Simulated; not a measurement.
# ReO3Cl (ReClO₃): single points with varied inputs

How do the results and run time of ReO3Cl (ReClO₃) respond when the settings are drawn wide?

Program: an electronic-structure code, Gaussian basis. Level of theory: the settings change from run to run. These are calculated values, not measurements.

## Step 1: The relaxed structure

The structure was relaxed beforehand with PBE-D4/def2-SVP. Re takes a core potential in def2 sets; no spin-orbit term is included.

5 atoms, charge 0, spin multiplicity 1.

Atoms are counted from 1 here; the program's logs count them from 0.

Bond lengths: Re1–O2 1.715 Å, Re1–O3 1.715 Å, Re1–O4 1.715 Å, Re1–Cl5 2.263 Å. Angles: O2–Re1–O3 108.5°, O2–Re1–O4 108.5°, O2–Re1–Cl5 110.4°, O3–Re1–O4 108.5°, O3–Re1–Cl5 110.4°, O4–Re1–Cl5 110.4°.

## Step 2: B3LYP/def2-mTZVP

This run has atoms shaken by 0.08 Å, the search for lower states set to off.

File in.yaml:

```yaml
crystal:
  periodic: [false, false, false]
  atoms:
    - {symbol: Re, position_ang: [-0.063486, 0.096511, -0.016535]}
    - {symbol: O, position_ang: [0.122729, 0.064138, 1.712853]}
    - {symbol: O, position_ang: [1.601058, 0.132742, -0.474604]}
    - {symbol: O, position_ang: [-0.784535, 1.527255, -0.519507]}
    - {symbol: Cl, position_ang: [-1.083884, -1.783625, -0.642375]}
basis:
  gaussian: {orbitals: def2-mTZVP}
hamiltonian: {xc: {name: B3LYP}}
scf: {lower_state_search: off}
output: {forces: true}
```

Run with:

```bash
> dft run in.yaml --threads 4 --pin off --events-out ev --progress --plain --max-ram 3916MiB
```

Log:

```text
Functional definition: B3LYP
  name "B3LYP"
  cite "Stephens, Devlin, Chabalowski & Frisch, J. Phys. Chem. 98, 11623 (1994) doi:10.1021/j100096a001"
  cite "Becke, Phys. Rev. A 38, 3098 (1988) doi:10.1103/PhysRevA.38.3098"
  cite "Lee, Yang & Parr, Phys. Rev. B 37, 785 (1988) doi:10.1103/PhysRevB.37.785"
  cite "Vosko, Wilk & Nusair, Can. J. Phys. 58, 1200 (1980) doi:10.1139/p80-159"
  parameter a0 = 0.2
  parameter ax = 0.72
  parameter ac = 0.81
  exchange = (1 - a0 - ax)*slater_x + ax*b88_x + a0*exact_x
  correlation = (1 - ac)*vwn_rpa_c + ac*lyp_c
these checks for a lower state are left out or cut short: stability, starts, cluster_reference, orbital_swaps, neighbouring_geometries, increment
1055 factors; their error is unknown
mean field evaluation 1: about -20774.4990 eV, gradient 1.2e2 eV
mean field evaluation 2: about -20475.7795 eV, gradient 3.8e2 eV
mean field evaluation 4: about -20784.6733 eV, gradient 9.5e1 eV
mean field evaluation 8: about -20800.7156 eV, gradient 1.9e0 eV
mean field evaluation 16: about -20800.7994 eV, gradient 1.0e-3 eV
mean field -20800.79939495 eV, -764.4152784764 hartree, gradient 4.1e-6 eV, S^2 0.000000; 0 other end points of the search recorded, 0 dependent functions left out
the calculation of the forces begins
reference -20800.79963548 eV, -764.4152873154 hartree; 28, 28 occupied and 102, 102 virtual orbitals, 1055 factors
Total energy: -20800.79963548 eV, -764.4152873154 hartree
Atom 0 at    -0.063486     0.096511    -0.016535 Å, force     3.689001    -0.712636     2.979903 eV/Å
Atom 1 at     0.122729     0.064138     1.712853 Å, force    -1.072209     0.175969    -1.271370 eV/Å
Atom 2 at     1.601058     0.132742    -0.474604 Å, force    -1.052315    -0.165542    -0.694702 eV/Å
Atom 3 at    -0.784535     1.527255    -0.519507 Å, force    -1.050919     1.395901    -0.546664 eV/Å
Atom 4 at    -1.083884    -1.783625    -0.642375 Å, force    -0.513558    -0.693692    -0.467167 eV/Å
Dipole moment:    -0.269287    -0.274996    -0.199799 e Å
Checks for a lower state left out: stability, starts, cluster_reference, orbital_swaps, neighbouring_geometries, increment
```

Wall time 1.4 s (4 threads of Intel Xeon Platinum 8259CL at 2.50GHz, shared host).

Largest force 4.795 eV/Å, dipole 2.08 D.

## Step 3: PBE-QIDH/def2-SVP

Set apart from the defaults: multiplicity 3.

File in.yaml:

```yaml
crystal:
  periodic: [false, false, false]
  atoms:
    - {symbol: Re, position_ang: [0.044149, 0.076130, 0.031694]}
    - {symbol: O, position_ang: [0.069425, 0.083485, 1.746738]}
    - {symbol: O, position_ang: [1.662082, 0.109446, -0.536865]}
    - {symbol: O, position_ang: [-0.751653, 1.496809, -0.507240]}
    - {symbol: Cl, position_ang: [-1.023994, -1.765870, -0.734318]}
basis:
  gaussian: {orbitals: def2-SVP}
magnetization: {spin_polarized: true, initial_magnetization: 2}
hamiltonian: {xc: {name: PBE-QIDH}}
scf: {omitted_lower_state_checks: [starts]}
output: {forces: true}
```

Same command.

Log:

```text
Functional definition: PBE-QIDH
  name "PBE-QIDH"
  cite "Brémond, Sancho-García, Pérez-Jiménez & Adamo, J. Chem. Phys. 141, 031101 (2014) doi:10.1063/1.4890314"
  cite "Perdew, Burke & Ernzerhof, Phys. Rev. Lett. 77, 3865 (1996) doi:10.1103/PhysRevLett.77.3865"
  parameter a = 3^(-1/3)
  parameter c = 1/3
  exchange = (1 - a)*pbe_x + a*exact_x
  correlation = (1 - c)*pbe_c + c*(mp2_os + mp2_ss)
these checks for a lower state are left out or cut short: starts
853 factors; integrals over basis functions are off by at most 1.1e-3 eV
mean field evaluation 1: about -20734.9055 eV, gradient 6.2e1 eV
mean field evaluation 2: about -20734.9207 eV, gradient 6.2e1 eV
mean field evaluation 4: about -20750.1655 eV, gradient 9.3e0 eV
mean field evaluation 8: about -20751.0919 eV, gradient 3.4e0 eV
mean field evaluation 16: about -20752.2142 eV, gradient 2.5e-1 eV
mean field evaluation 32: about -20752.4873 eV, gradient 1.7e-3 eV
mean field -20752.48734373 eV, -762.6398433409 hartree, gradient 6.6e-8 eV, S^2 2.235378; 0 other end points of the search recorded, 0 dependent functions left out
8 core orbitals not correlated: weight in the atoms' cores, before any rotation towards them, 1.000 or more for the frozen orbitals, at most 0.000 for the correlated occupied ones
reference -20752.48736050 eV, -762.6398439573 hartree; 21, 19 occupied and 63, 65 virtual orbitals, 853 factors
second order -33.51406443 eV of doubles, -0.00000000 eV of singles
the calculation of the forces begins
WARN: the results are in doubt because the forces break the atoms' symmetry
Total energy: -20763.65871531 eV, -763.0503836744 hartree
Atom 0 at     0.044149     0.076130     0.031694 Å, force     3.571978    -3.144064    -3.153839 eV/Å
Atom 1 at     0.069425     0.083485     1.746738 Å, force    -0.754865     0.594094     3.518770 eV/Å
Atom 2 at     1.662082     0.109446    -0.536865 Å, force    -0.758999    -0.498077    -0.064896 eV/Å
Atom 3 at    -0.751653     1.496809    -0.507240 Å, force    -2.140872     3.017624    -0.283174 eV/Å
Atom 4 at    -1.023994    -1.765870    -0.734318 Å, force     0.082757     0.030423    -0.016862 eV/Å
Dipole moment:    -0.198084    -0.010848     0.065368 e Å
In doubt: the forces break the atoms' symmetry
Checks for a lower state left out: starts
```

It took 14 s on 4 threads of Intel Xeon Platinum 8259CL at 2.50GHz, shared host.

Largest force 5.709 eV/Å, dipole 1.00 D, ⟨S²⟩ 2.235. The spin excess of 0.24 shows a contaminated determinant. The log holds a warning on this run.

## Step 4: CCSD/def2-SVP

Set apart from the defaults: coordinates scaled by 0.96, the search for lower states set to full.

File in.yaml:

```yaml
crystal:
  periodic: [false, false, false]
  atoms:
    - {symbol: Re, position_ang: [0.042383, 0.073085, 0.030426]}
    - {symbol: O, position_ang: [0.066648, 0.080146, 1.676869]}
    - {symbol: O, position_ang: [1.595599, 0.105068, -0.515390]}
    - {symbol: O, position_ang: [-0.721586, 1.436937, -0.486950]}
    - {symbol: Cl, position_ang: [-0.983034, -1.695235, -0.704945]}
basis:
  gaussian: {orbitals: def2-SVP}
hamiltonian: {xc: {name: HF}}
correlation: {method: ccsd}
scf: {lower_state_search: full}
```

Same command.

Log:

```text
Functional definition: HF
  name "HF"
  cite "Fock, Z. Phys. 61, 126 (1930) doi:10.1007/BF01340294"
  parent pbe
  exchange = exact_x
  correlation = 0
853 factors; integrals over basis functions are off by at most 9.6e-4 eV
mean field evaluation 1: about -20701.7339 eV, gradient 8.5e1 eV
mean field evaluation 2: about -20702.2381 eV, gradient 8.6e1 eV
mean field evaluation 4: about -20715.3414 eV, gradient 3.8e0 eV
mean field evaluation 8: about -20715.4451 eV, gradient 5.8e-1 eV
mean field evaluation 16: about -20715.4479 eV, gradient 2.7e-6 eV
mean field evaluation 32: about -20714.4580 eV, gradient 3.0e0 eV
mean field evaluation 64: about -20715.4479 eV, gradient 3.0e-6 eV
mean field -20715.44788553 eV, -761.2786683583 hartree, gradient 2.7e-6 eV, S^2 0.000000; 2 other end points of the search recorded, 0 dependent functions left out
8 core orbitals not correlated: weight in the atoms' cores, before any rotation towards them, 1.000 or more for the frozen orbitals, at most 0.000 for the correlated occupied ones
reference -20715.44788553 eV, -761.2786683583 hartree; 20, 20 occupied and 64, 64 virtual orbitals, 853 factors
second order -32.35945727 eV of doubles, -0.00000000 eV of singles
cycle   1  -27.00357692 eV  change     5.4e0 eV  update   3.3e-1
cycle   2  -29.28866496 eV  change    -2.3e0 eV  update   2.3e-1
cycle   3  -29.62870421 eV  change   -3.4e-1 eV  update   3.2e-2
cycle   4  -29.61450750 eV  change    1.4e-2 eV  update   1.4e-2
cycle   5  -29.61035580 eV  change    4.2e-3 eV  update   3.4e-3
cycle   6  -29.61516458 eV  change   -4.8e-3 eV  update   1.4e-3
cycle   7  -29.61358071 eV  change    1.6e-3 eV  update   7.4e-4
cycle   8  -29.61289749 eV  change    6.8e-4 eV  update   3.0e-4
cycle   9  -29.61325948 eV  change   -3.6e-4 eV  update   1.5e-4
cycle  10  -29.61333421 eV  change   -7.5e-5 eV  update   5.6e-5
cycle  11  -29.61325313 eV  change    8.1e-5 eV  update   2.8e-5
cycle  12  -29.61323915 eV  change    1.4e-5 eV  update   1.2e-5
Total energy: -20745.06112467 eV, -762.3669348243 hartree
```

Wall time 2.2 s (4 threads of Intel Xeon Platinum 8259CL at 2.50GHz, shared host).

T1 0.021.

## Step 5: wB97/def2-TZVPP

File in.yaml:

```yaml
crystal:
  periodic: [false, false, false]
  atoms:
    - {symbol: Re, position_ang: [0.044149, 0.076130, 0.031694]}
    - {symbol: O, position_ang: [0.069425, 0.083485, 1.746738]}
    - {symbol: O, position_ang: [1.662082, 0.109446, -0.536865]}
    - {symbol: O, position_ang: [-0.751653, 1.496809, -0.507240]}
    - {symbol: Cl, position_ang: [-1.023994, -1.765870, -0.734318]}
basis:
  gaussian: {orbitals: def2-TZVPP}
hamiltonian: {xc: {name: wB97}}
```

Same command.

Log:

```text
Functional definition: wB97
  name "wB97"
  cite "Chai & Head-Gordon, J. Chem. Phys. 128, 084106 (2008) doi:10.1063/1.2834918"
  cite "Becke, J. Chem. Phys. 107, 8554 (1997) doi:10.1063/1.475007"
  parameter omega = 0.4/bohr
  parameter cx1 = 1.13116
  parameter cx2 = -2.74915
  parameter cx3 = 12.0900
  parameter cx4 = -5.71642
  parameter css1 = -2.55352
  parameter css2 = 11.8926
  parameter css3 = -26.9452
  parameter css4 = 17.0927
  parameter cos1 = 3.99051
  parameter cos2 = -17.0066
  parameter cos3 = 1.07292
  parameter cos4 = 8.88211
  # The coefficients of nought are those of the uniform gas.
  exchange = spin_sum(e_x_unif_sr(omega)*poly(b97_u_x, 1, cx1, cx2, cx3, cx4)) + exact_x_lr(omega)
  correlation = spin_sum(e_c_pw_same_spin*poly(b97_u_same, 1, css1, css2, css3, css4))
      + integral(e_c_pw_opposite_spin*poly(b97_u_opposite, 1, cos1, cos2, cos3, cos4))
1087 factors; their error is unknown
269 factors; integrals over basis functions are off by at most 4.5e-5 eV
mean field evaluation 1: about -20778.9315 eV, gradient 1.1e2 eV
mean field evaluation 2: about -20682.6825 eV, gradient 2.7e2 eV
mean field evaluation 4: about -20799.7875 eV, gradient 5.1e0 eV
mean field evaluation 8: about -20799.8307 eV, gradient 5.9e-1 eV
mean field evaluation 16: about -20799.8175 eV, gradient 2.2e-4 eV
mean field -20799.81751956 eV, -764.3791952210 hartree, gradient 2.0e-5 eV, S^2 0.000000; 0 other end points of the search recorded, 0 dependent functions left out
reference -20799.81751090 eV, -764.3791949029 hartree; 28, 28 occupied and 163, 163 virtual orbitals, 1087 factors
Total energy: -20799.81751090 eV, -764.3791949029 hartree
```

Wall time 3.9 s (4 threads of Intel Xeon Platinum 8259CL at 2.50GHz, shared host).

## Step 6: The runs in one table

```
            level  charge  multiplicity  geometry  functions  energy (eV)   time
 B3LYP/def2-mTZVP       0             1    shaken        130   -20800.800  1.4 s
PBE-QIDH/def2-SVP       0             3   relaxed         92   -20763.659   14 s
    CCSD/def2-SVP       0             1    scaled         92   -20745.061  2.2 s
  wB97/def2-TZVPP       0             1   relaxed        191   -20799.818  3.9 s
```

## Step 7: Results

```
quantity                    value
    runs                        4
quickest  B3LYP/def2-mTZVP, 1.4 s
 slowest  PBE-QIDH/def2-SVP, 14 s
```

**Reading.** The runs differ in state or geometry as well as level, so their energies can't be set against each other. Run time spans a factor of 10, from B3LYP/def2-mTZVP to PBE-QIDH/def2-SVP. The jobs differ in tasks and options as well as level.
